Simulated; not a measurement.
**BGe (quartet): one geometry, many settings at distance Ge1–B2 = 1.610 Å**

What do other methods and options give for BGe (quartet) at this geometry, and how long do they take?

Computed with an electronic-structure code, Gaussian basis. Level: the settings change from run to run.

16 further runs of the same task are left out: 1 for a known fault of the program, 11 that didn't finish, 4 set aside as unsound or not needed.

### Step 1. The system

The geometry derives from a PBE0/def2-TZVP stationary point (not a proven minimum). One bond is set to the value named and the two fragments are kept rigid. No spin-orbit coupling is included. The filled d shell of Ge may be among the frozen orbitals whatever the setting's name suggests; the logs give the count.

2 atoms, charge 0, spin multiplicity 4.

Atoms are counted from 1 here; the program's logs count them from 0.

Bond lengths: Ge1–B2 1.610 Å.

### Step 2. MP2 on ROHF/6-31G

The input, in.yaml:

```yaml
crystal:
  periodic: [false, false, false]
  atoms:
    - {symbol: Ge, position_ang: [0.000000, 0.000000, 0.000000]}
    - {symbol: B, position_ang: [0.000000, 0.000000, 1.610000]}
basis:
  gaussian: {orbitals: 6-31G}
magnetization: {spin_polarized: false, initial_magnetization: 3}
correlation: {method: mp2, electrons: valence}
output: {forces: true}
```

On the command line:

```sh
$ dft run in.yaml --threads 1 --pin off --events-out ev --progress --plain --max-ram 2393MiB
```

The log of the run:

```text
Functional definition: HF
  name "HF"
  cite "Fock, Z. Phys. 61, 126 (1930) doi:10.1007/BF01340294"
  parent pbe
  exchange = exact_x
  correlation = 0
376 factors; integrals over basis functions are off by at most 3.0e-4 eV
mean field evaluation 1: about -57129.2596 eV, gradient 6.9e0 eV
mean field evaluation 2: about -57129.2957 eV, gradient 7.0e0 eV
mean field evaluation 4: about -57130.2170 eV, gradient 2.4e0 eV
mean field evaluation 8: about -57130.4631 eV, gradient 2.7e-1 eV
mean field evaluation 16: about -57127.6356 eV, gradient 1.3e1 eV
mean field evaluation 32: about -57128.8497 eV, gradient 6.0e-6 eV
mean field evaluation 64: about -57128.8497 eV, gradient 1.0e-2 eV
mean field -57130.46555290 eV, -2099.5058846487 hartree, gradient 5.3e-6 eV, S^2 3.750000; 6 other end points of the search recorded, 0 dependent functions left out
mean field evaluation 96: about -57130.3344 eV, gradient 1.7e0 eV
10 core orbitals not correlated: weight in the atoms' cores, before any rotation towards them, 1.000 or more for the frozen orbitals, at most 0.000 for the correlated occupied ones
reference -57130.46555290 eV, -2099.5058846487 hartree; 10, 7 occupied and 18, 21 virtual orbitals, 376 factors
second order -5.91492353 eV of doubles, -0.02151706 eV of singles
the calculation of the forces begins
Total energy: -57136.40199349 eV, -2099.7240448164 hartree
Atom 0 at     0.000000     0.000000     0.000000 Å, force    -0.000000     0.000000   -13.829486 eV/Å
Atom 1 at     0.000000     0.000000     1.610000 Å, force     0.000000    -0.000000    13.829486 eV/Å
Dipole moment:    -0.000000     0.000000     0.072497 e Å
```

Wall time 3 s (1 thread of Arm Neoverse N1, shared host).

### Step 3. MP2 on ROHF/6-31G

in.yaml, as its differences from that of step 2:

```diff
@@ -8,2 +8,3 @@
 magnetization: {spin_polarized: false, initial_magnetization: 3}
+hamiltonian: {pseudopotentials: {relativity: none}}
 correlation: {method: mp2, electrons: valence}
```

The command is unchanged.

The log of the run:

```text
Functional definition: HF
  name "HF"
  cite "Fock, Z. Phys. 61, 126 (1930) doi:10.1007/BF01340294"
  parent pbe
  exchange = exact_x
  correlation = 0
376 factors; integrals over basis functions are off by at most 3.0e-4 eV
mean field evaluation 1: about -57129.2596 eV, gradient 6.9e0 eV
mean field evaluation 2: about -57129.2957 eV, gradient 7.0e0 eV
mean field evaluation 4: about -57130.2170 eV, gradient 2.4e0 eV
mean field evaluation 8: about -57130.4631 eV, gradient 2.7e-1 eV
mean field evaluation 16: about -57127.6356 eV, gradient 1.3e1 eV
mean field evaluation 32: about -57128.8497 eV, gradient 6.0e-6 eV
mean field evaluation 64: about -57128.8497 eV, gradient 1.0e-2 eV
mean field -57130.46555290 eV, -2099.5058846487 hartree, gradient 5.3e-6 eV, S^2 3.750000; 6 other end points of the search recorded, 0 dependent functions left out
mean field evaluation 96: about -57130.3344 eV, gradient 1.7e0 eV
10 core orbitals not correlated: weight in the atoms' cores, before any rotation towards them, 1.000 or more for the frozen orbitals, at most 0.000 for the correlated occupied ones
reference -57130.46555290 eV, -2099.5058846487 hartree; 10, 7 occupied and 18, 21 virtual orbitals, 376 factors
second order -5.91492353 eV of doubles, -0.02151706 eV of singles
the calculation of the forces begins
Total energy: -57136.40199349 eV, -2099.7240448164 hartree
Atom 0 at     0.000000     0.000000     0.000000 Å, force    -0.000000     0.000000   -13.829486 eV/Å
Atom 1 at     0.000000     0.000000     1.610000 Å, force     0.000000    -0.000000    13.829486 eV/Å
Dipole moment:    -0.000000     0.000000     0.072497 e Å
```

Run time: 3 s. Hardware: 1 thread of Arm Neoverse N1, shared host.

### Step 4. MRCISD+Q(3,6)/cc-pVDZ

The input, in.yaml:

```yaml
crystal:
  periodic: [false, false, false]
  atoms:
    - {symbol: Ge, position_ang: [0.000000, 0.000000, 0.000000]}
    - {symbol: B, position_ang: [0.000000, 0.000000, 1.610000]}
basis:
  gaussian: {orbitals: cc-pVDZ, fitting: {mean_field: def2-universal-jkfit}, point_charges: [{charge: -0.50, position_ang: [4.794, 0.260, 0.261]}]}
magnetization: {spin_polarized: false, initial_magnetization: 3}
correlation: {method: fic_mrcisd_q, electrons: outside_noble_gas, active_space: {window: {electrons: 3, orbitals: 6}}}
```

Same command.

The log of the run:

```text
Functional definition: HF
  name "HF"
  cite "Fock, Z. Phys. 61, 126 (1930) doi:10.1007/BF01340294"
  parent pbe
  exchange = exact_x
  correlation = 0
341 factors; integrals over basis functions are off by at most 3.4e-2 eV
mean field evaluation 1: about -57138.0768 eV, gradient 7.2e0 eV
mean field evaluation 2: about -57138.7221 eV, gradient 4.5e0 eV
mean field evaluation 4: about -57139.1104 eV, gradient 1.3e0 eV
mean field evaluation 8: about -57139.1786 eV, gradient 1.9e-6 eV
mean field evaluation 16: about -57137.5402 eV, gradient 1.0e0 eV
mean field -57139.17855138 eV, -2099.8260814368 hartree, gradient 1.9e-6 eV, S^2 3.750000; 5 other end points of the search recorded, 0 dependent functions left out
reference -57139.17855138 eV, -2099.8260814368 hartree; 20, 17 occupied and 21, 24 virtual orbitals, 341 factors
state -57139.49118741 eV, -2099.8375705990 hartree
contracted CI cycle   1: correlation 0.00000000 eV, 0.0000000000 hartree, residual 1.09e1 eV
contracted CI cycle   2: correlation -2.74152883 eV, -0.1007493261 hartree, residual 2.23e0 eV
contracted CI cycle   3: correlation -2.89155845 eV, -0.1062628129 hartree, residual 8.86e-1 eV
contracted CI cycle   4: correlation -2.91731416 eV, -0.1072093178 hartree, residual 3.79e-1 eV
contracted CI cycle   5: correlation -2.92138969 eV, -0.1073590910 hartree, residual 1.40e-1 eV
contracted CI cycle   6: correlation -2.92197869 eV, -0.1073807362 hartree, residual 5.52e-2 eV
contracted CI cycle   7: correlation -2.92206762 eV, -0.1073840045 hartree, residual 1.99e-2 eV
contracted CI cycle   8: correlation -2.92207781 eV, -0.1073843787 hartree, residual 6.64e-3 eV
contracted CI cycle   9: correlation -2.92207894 eV, -0.1073844205 hartree, residual 2.44e-3 eV
contracted CI cycle  10: correlation -2.92207911 eV, -0.1073844268 hartree, residual 1.03e-3 eV
contracted CI cycle  11: correlation -2.92207915 eV, -0.1073844281 hartree, residual 5.25e-4 eV
contracted CI cycle  12: correlation -2.92207916 eV, -0.1073844285 hartree, residual 3.03e-4 eV
state -57139.49118741 eV, -2099.8375705990 hartree; corrected -57142.70734992 eV, -2099.9557623914 hartree
Total energy: -57142.70734992 eV, -2099.9557623914 hartree
```

Wall time 2.9 s (1 thread of Arm Neoverse N1, shared host).

From the report: 20 determinants; active occupations 1.00, 0.99, 0.99, 0.01, 0.01, 0.00.

### Step 5. CISD/def2-mTZVP

The input, in.yaml:

```yaml
crystal:
  periodic: [false, false, false]
  atoms:
    - {symbol: Ge, position_ang: [0.000000, 0.000000, 0.000000]}
    - {symbol: B, position_ang: [0.000000, 0.000000, 1.610000]}
basis:
  gaussian: {orbitals: def2-mTZVP}
magnetization: {spin_polarized: false, initial_magnetization: 3}
correlation: {active_space: {ras: {orbitals: [2, 3, 35], electrons: 7, max_holes: 2, max_particles: 2}, fixed_orbitals: true}}
scf: {lower_state_search: off}
```

Same command.

The log of the run:

```text
Functional definition: HF
  name "HF"
  cite "Fock, Z. Phys. 61, 126 (1930) doi:10.1007/BF01340294"
  parent pbe
  exchange = exact_x
  correlation = 0
these checks for a lower state are left out or cut short: stability, starts, cluster_reference, orbital_swaps, neighbouring_geometries, increment
515 factors; integrals over basis functions are off by at most 7.6e-4 eV
mean field evaluation 1: about -57138.8086 eV, gradient 8.4e0 eV
mean field evaluation 2: about -57138.8110 eV, gradient 8.4e0 eV
mean field evaluation 4: about -57139.7165 eV, gradient 2.8e0 eV
mean field evaluation 8: about -57139.9898 eV, gradient 1.2e-1 eV
mean field -57139.99033471 eV, -2099.8559139241 hartree, gradient 2.3e-6 eV, S^2 3.750000; 0 other end points of the search recorded, 0 dependent functions left out
reference -57139.99033471 eV, -2099.8559139241 hartree; 20, 17 occupied and 35, 38 virtual orbitals, 515 factors
state -57143.34374843 eV, -2099.9791496052 hartree
Total energy: -57143.34374843 eV, -2099.9791496052 hartree
Checks for a lower state left out: stability, starts, cluster_reference, orbital_swaps, neighbouring_geometries, increment
```

Wall time 4.4 s (1 thread of Arm Neoverse N1, shared host).

From the report: 18,110 determinants.

### Step 6. HF/cc-pVDZ

The input, in.yaml:

```yaml
crystal:
  periodic: [false, false, false]
  atoms:
    - {symbol: Ge, position_ang: [0.000000, 0.000000, 0.000000]}
    - {symbol: B, position_ang: [0.000000, 0.000000, 1.610000]}
basis:
  gaussian: {orbitals: cc-pVDZ}
magnetization: {spin_polarized: false, initial_magnetization: 3}
hamiltonian: {xc: hf}
output: {orbitals: {seedname: orbitals}}
```

The command is unchanged.

The log of the run:

```text
Functional definition: HF
  name "HF"
  cite "Fock, Z. Phys. 61, 126 (1930) doi:10.1007/BF01340294"
  parent pbe
  exchange = exact_x
  correlation = 0
462 factors; integrals over basis functions are off by at most 1.1e-3 eV
mean field evaluation 1: about -57137.9780 eV, gradient 7.1e0 eV
mean field evaluation 2: about -57138.0361 eV, gradient 7.2e0 eV
mean field evaluation 4: about -57138.9028 eV, gradient 2.2e0 eV
mean field evaluation 8: about -57139.1213 eV, gradient 7.4e-1 eV
mean field evaluation 16: about -57139.1343 eV, gradient 1.6e-5 eV
mean field evaluation 32: about -57134.8192 eV, gradient 4.7e0 eV
mean field -57139.13427546 eV, -2099.8244543269 hartree, gradient 1.6e-5 eV, S^2 3.750000; 1 other end points of the search recorded, 0 dependent functions left out
reference -57139.13427546 eV, -2099.8244543269 hartree; 20, 17 occupied and 21, 24 virtual orbitals, 462 factors
Total energy: -57139.13427546 eV, -2099.8244543269 hartree
```

Run time: 0.93 s. Hardware: 1 thread of Arm Neoverse N1, shared host.

### Step 7. BCCD/cc-pVDZ

in.yaml, as its differences from that of step 6:

```diff
@@ -8,3 +8,3 @@
 magnetization: {spin_polarized: false, initial_magnetization: 3}
-hamiltonian: {xc: hf}
-output: {orbitals: {seedname: orbitals}}
+hamiltonian: {xc: {name: PBE}}
+correlation: {method: bccd, electrons: valence}
```

The command is unchanged.

The log of the run:

```text
Functional definition: PBE
  name "PBE"
  cite "Perdew, Burke & Ernzerhof, Phys. Rev. Lett. 77, 3865 (1996) doi:10.1103/PhysRevLett.77.3865"
  parent pbe
  parameter kappa = 0.804
  parameter beta = 0.06672455060314922
  exchange = pbe_x(kappa = kappa, mu = beta*pi^2/3)
  correlation = pbe_c(beta = beta)
462 factors; integrals over basis functions are off by at most 1.1e-3 eV
mean field evaluation 1: about -57175.1376 eV, gradient 2.0e1 eV
mean field evaluation 2: about -57175.1348 eV, gradient 2.0e1 eV
mean field evaluation 4: about -57177.2727 eV, gradient 3.7e0 eV
mean field evaluation 8: about -57177.4118 eV, gradient 1.4e-1 eV
mean field evaluation 16: about -57177.4120 eV, gradient 3.5e-6 eV
mean field evaluation 32: about -57176.2685 eV, gradient 6.3e0 eV
mean field -57177.41195604 eV, -2101.2311331426 hartree, gradient 1.9e-6 eV, S^2 3.750000; 5 other end points of the search recorded, 0 dependent functions left out
mean field evaluation 64: about -57138.2240 eV, gradient 4.6e0 eV
10 core orbitals not correlated: weight in the atoms' cores, before any rotation towards them, 1.000 or more for the frozen orbitals, at most 0.000 for the correlated occupied ones
reference -57138.50688716 eV, -2099.8013982320 hartree; 10, 7 occupied and 21, 24 virtual orbitals, 462 factors
second order -3.58474634 eV of doubles, -0.43731625 eV of singles
cycle   1  -4.22937308 eV  change   -2.2e-1 eV  update   7.1e-2
cycle   2  -4.37650218 eV  change   -1.5e-1 eV  update   2.4e-2
cycle   3  -4.42125367 eV  change   -4.5e-2 eV  update   1.1e-2
cycle   4  -4.42409921 eV  change   -2.8e-3 eV  update   4.0e-3
cycle   5  -4.42547065 eV  change   -1.4e-3 eV  update   2.0e-3
cycle   6  -4.42574330 eV  change   -2.7e-4 eV  update   1.1e-3
cycle   7  -4.42594152 eV  change   -2.0e-4 eV  update   5.3e-4
cycle   8  -4.42609402 eV  change   -1.5e-4 eV  update   2.3e-4
cycle   9  -4.42606671 eV  change    2.7e-5 eV  update   7.9e-5
cycle  10  -4.42607638 eV  change   -9.7e-6 eV  update   1.8e-5
Total energy: -57142.93296353 eV, -2099.9640535387 hartree
```

It took 6 s on 1 thread of Arm Neoverse N1, shared host.

From the report: correlation -4.4261 eV; largest double amplitude 0.06.

### Step 8. NEVPT2(3,4)/6-31G*

The input, in.yaml:

```yaml
crystal:
  periodic: [false, false, false]
  atoms:
    - {symbol: Ge, position_ang: [0.000000, 0.000000, 0.000000]}
    - {symbol: B, position_ang: [0.000000, 0.000000, 1.610000]}
basis:
  gaussian: {orbitals: "6-31G*"}
magnetization: {spin_polarized: false, initial_magnetization: 3}
correlation: {method: sc_nevpt2, electrons: outside_noble_gas, active_space: {window: {electrons: 3, orbitals: 4}, states: [{multiplicity: 4, weights: [1, 0.5, 0.5, 0.5]}]}}
scf: {lower_state_search: off}
```

Same command.

The log of the run:

```text
Functional definition: HF
  name "HF"
  cite "Fock, Z. Phys. 61, 126 (1930) doi:10.1007/BF01340294"
  parent pbe
  exchange = exact_x
  correlation = 0
these checks for a lower state are left out or cut short: stability, starts, cluster_reference, orbital_swaps, neighbouring_geometries, increment
775 factors; integrals over basis functions are off by at most 1.2e-7 eV
mean field evaluation 1: about -57131.0471 eV, gradient 7.0e0 eV
mean field evaluation 2: about -57131.0747 eV, gradient 7.0e0 eV
mean field evaluation 4: about -57131.9282 eV, gradient 2.5e0 eV
mean field evaluation 8: about -57132.1294 eV, gradient 7.7e-1 eV
mean field evaluation 16: about -57132.1434 eV, gradient 2.7e-6 eV
mean field -57132.14341901 eV, -2099.5675450909 hartree, gradient 2.7e-6 eV, S^2 3.750000; 0 other end points of the search recorded, 0 dependent functions left out
reference -57132.14341901 eV, -2099.5675450909 hartree; 20, 17 occupied and 30, 33 virtual orbitals, 775 factors
state -57131.98360093 eV, -2099.5616718847 hartree
state -57127.32526050 eV, -2099.3904810317 hartree
state -57127.10061913 eV, -2099.3822256136 hartree
state -57126.08687152 eV, -2099.3449710760 hartree
state -57131.98360093 eV, -2099.5616718847 hartree; corrected -57135.00517106 eV, -2099.6727125389 hartree
state -57127.32526050 eV, -2099.3904810317 hartree; corrected -57129.89606536 eV, -2099.4849563676 hartree
state -57127.10061913 eV, -2099.3822256136 hartree; corrected -57130.66229180 eV, -2099.5131146698 hartree
state -57126.08687152 eV, -2099.3449710760 hartree; corrected -57129.49378641 eV, -2099.4701728887 hartree
Total energy: -57132.01249714 eV, -2099.5627338008 hartree
Checks for a lower state left out: stability, starts, cluster_reference, orbital_swaps, neighbouring_geometries, increment
```

It took 2.8 s on 1 thread of Arm Neoverse N1, shared host.

From the report: 2 determinants; active occupations (of the averaged states) 0.80, 0.80, 0.80, 0.60.

### Step 9. CISDT/6-31G

The input, in.yaml:

```yaml
crystal:
  periodic: [false, false, false]
  atoms:
    - {symbol: Ge, position_ang: [0.000000, 0.000000, 0.000000]}
    - {symbol: B, position_ang: [0.000000, 0.000000, 1.610000]}
basis:
  gaussian: {orbitals: 6-31G}
magnetization: {spin_polarized: false, initial_magnetization: 3}
correlation: {active_space: {ras: {orbitals: [2, 3, 18], electrons: 7, max_holes: 3, max_particles: 3}, fixed_orbitals: true}}
accuracy: high
```

Launched as before.

The log of the run:

```text
Functional definition: HF
  name "HF"
  cite "Fock, Z. Phys. 61, 126 (1930) doi:10.1007/BF01340294"
  parent pbe
  exchange = exact_x
  correlation = 0
631 factors; integrals over basis functions are off by at most 4.4e-9 eV
mean field evaluation 1: about -57129.2145 eV, gradient 6.9e0 eV
mean field evaluation 2: about -57129.2891 eV, gradient 7.1e0 eV
mean field evaluation 4: about -57130.2175 eV, gradient 2.4e0 eV
mean field evaluation 8: about -57130.4548 eV, gradient 8.5e-1 eV
mean field evaluation 16: about -57130.4658 eV, gradient 5.1e-6 eV
mean field evaluation 32: about -57128.8500 eV, gradient 1.3e-7 eV
mean field evaluation 64: about -57130.4658 eV, gradient 1.3e-8 eV
mean field -57130.46578932 eV, -2099.5058933371 hartree, gradient 1.3e-8 eV, S^2 3.750000; 5 other end points of the search recorded, 0 dependent functions left out
reference -57130.46578932 eV, -2099.5058933371 hartree; 20, 17 occupied and 18, 21 virtual orbitals, 631 factors
state -57132.64258031 eV, -2099.5858889302 hartree
Total energy: -57132.64258031 eV, -2099.5858889302 hartree
```

It took 10 s on 1 thread of Arm Neoverse N1, shared host.

From the report: 61,473 determinants.

### Step 10. MP2 on UHF/cc-pVDZ

The input, in.yaml:

```yaml
crystal:
  periodic: [false, false, false]
  atoms:
    - {symbol: Ge, position_ang: [0.000000, 0.000000, 0.000000]}
    - {symbol: B, position_ang: [0.000000, 0.000000, 1.610000]}
basis:
  gaussian: {orbitals: cc-pVDZ}
magnetization: {spin_polarized: true, initial_magnetization: 3}
correlation: {method: mp2, electrons: outside_noble_gas}
output: {forces: true}
```

Launched as before.

The log of the run:

```text
Functional definition: HF
  name "HF"
  cite "Fock, Z. Phys. 61, 126 (1930) doi:10.1007/BF01340294"
  parent pbe
  exchange = exact_x
  correlation = 0
462 factors; integrals over basis functions are off by at most 1.1e-3 eV
mean field evaluation 1: about -57138.1041 eV, gradient 5.9e0 eV
mean field evaluation 2: about -57138.1758 eV, gradient 5.9e0 eV
mean field evaluation 4: about -57138.9042 eV, gradient 1.9e0 eV
mean field evaluation 8: about -57139.1713 eV, gradient 2.0e-1 eV
mean field evaluation 16: about -57138.2369 eV, gradient 4.5e0 eV
mean field evaluation 32: about -57139.1728 eV, gradient 3.5e-6 eV
mean field -57139.17278516 eV, -2099.8258695323 hartree, gradient 3.5e-6 eV, S^2 3.755196; 4 other end points of the search recorded, 0 dependent functions left out
15 core orbitals not correlated: weight in the atoms' cores, before any rotation towards them, 0.997 or more for the frozen orbitals, at most 0.002 for the correlated occupied ones
reference -57139.17278516 eV, -2099.8258695323 hartree; 5, 2 occupied and 21, 24 virtual orbitals, 462 factors
second order -2.56061916 eV of doubles, -0.00000000 eV of singles
the calculation of the forces begins
Total energy: -57141.73340432 eV, -2099.9199705506 hartree
Atom 0 at     0.000000     0.000000     0.000000 Å, force     0.000000     0.000000   -14.526714 eV/Å
Atom 1 at     0.000000     0.000000     1.610000 Å, force    -0.000000    -0.000000    14.526714 eV/Å
Dipole moment:     0.000000    -0.000000    -0.035530 e Å
```

Run time: 2 s. Hardware: 1 thread of Arm Neoverse N1, shared host.

From the report: ⟨S²⟩ of the determinant 3.755 (pure quartet: 3.75).

### Step 11. All runs side by side

Where basis and cores are those of an earlier FCI/cc-pVDZ run (-57142.6490 eV), and the state is the same kind, the miss against it is given.

```csv
level,correlated,functions,energy (eV),from FCI (meV),time
MP2 on ROHF/6-31G,valence,38,-57136.4020,,3 s
MP2 on ROHF/6-31G,valence,38,-57136.4020,,3 s
"MRCISD+Q(3,6)/cc-pVDZ (beside a point charge)",outside noble gas,41,-57142.7073,,2.9 s
CISD/def2-mTZVP,outside noble gas,55,-57143.3437,,4.4 s
HF/cc-pVDZ,,41,-57139.1343,3514.7,0.93 s
BCCD/cc-pVDZ (on PBE orbitals),valence,41,-57142.9330,,6 s
"NEVPT2(3,4)/6-31G* (mean of several states)",outside noble gas,50,-57132.0125,,2.8 s
CISDT/6-31G,outside noble gas,38,-57132.6426,,10 s
MP2 on UHF/cc-pVDZ,outside noble gas,41,-57141.7334,915.6,2 s
```

### Step 12. Summary of results

| quantity | value |
| --- | --- |
| runs | 9 |
| quickest | HF/cc-pVDZ, 0.93 s |
| slowest | CISDT/6-31G, 10 s |

What this shows: Total energies in different bases, with other cores or another treatment of relativity can't be set against each other. CISDT/6-31G took 11 times as long as HF/cc-pVDZ; the jobs differ in more than the method. Hartree-Fock, CASSCF and CASCI lack dynamic correlation by design.
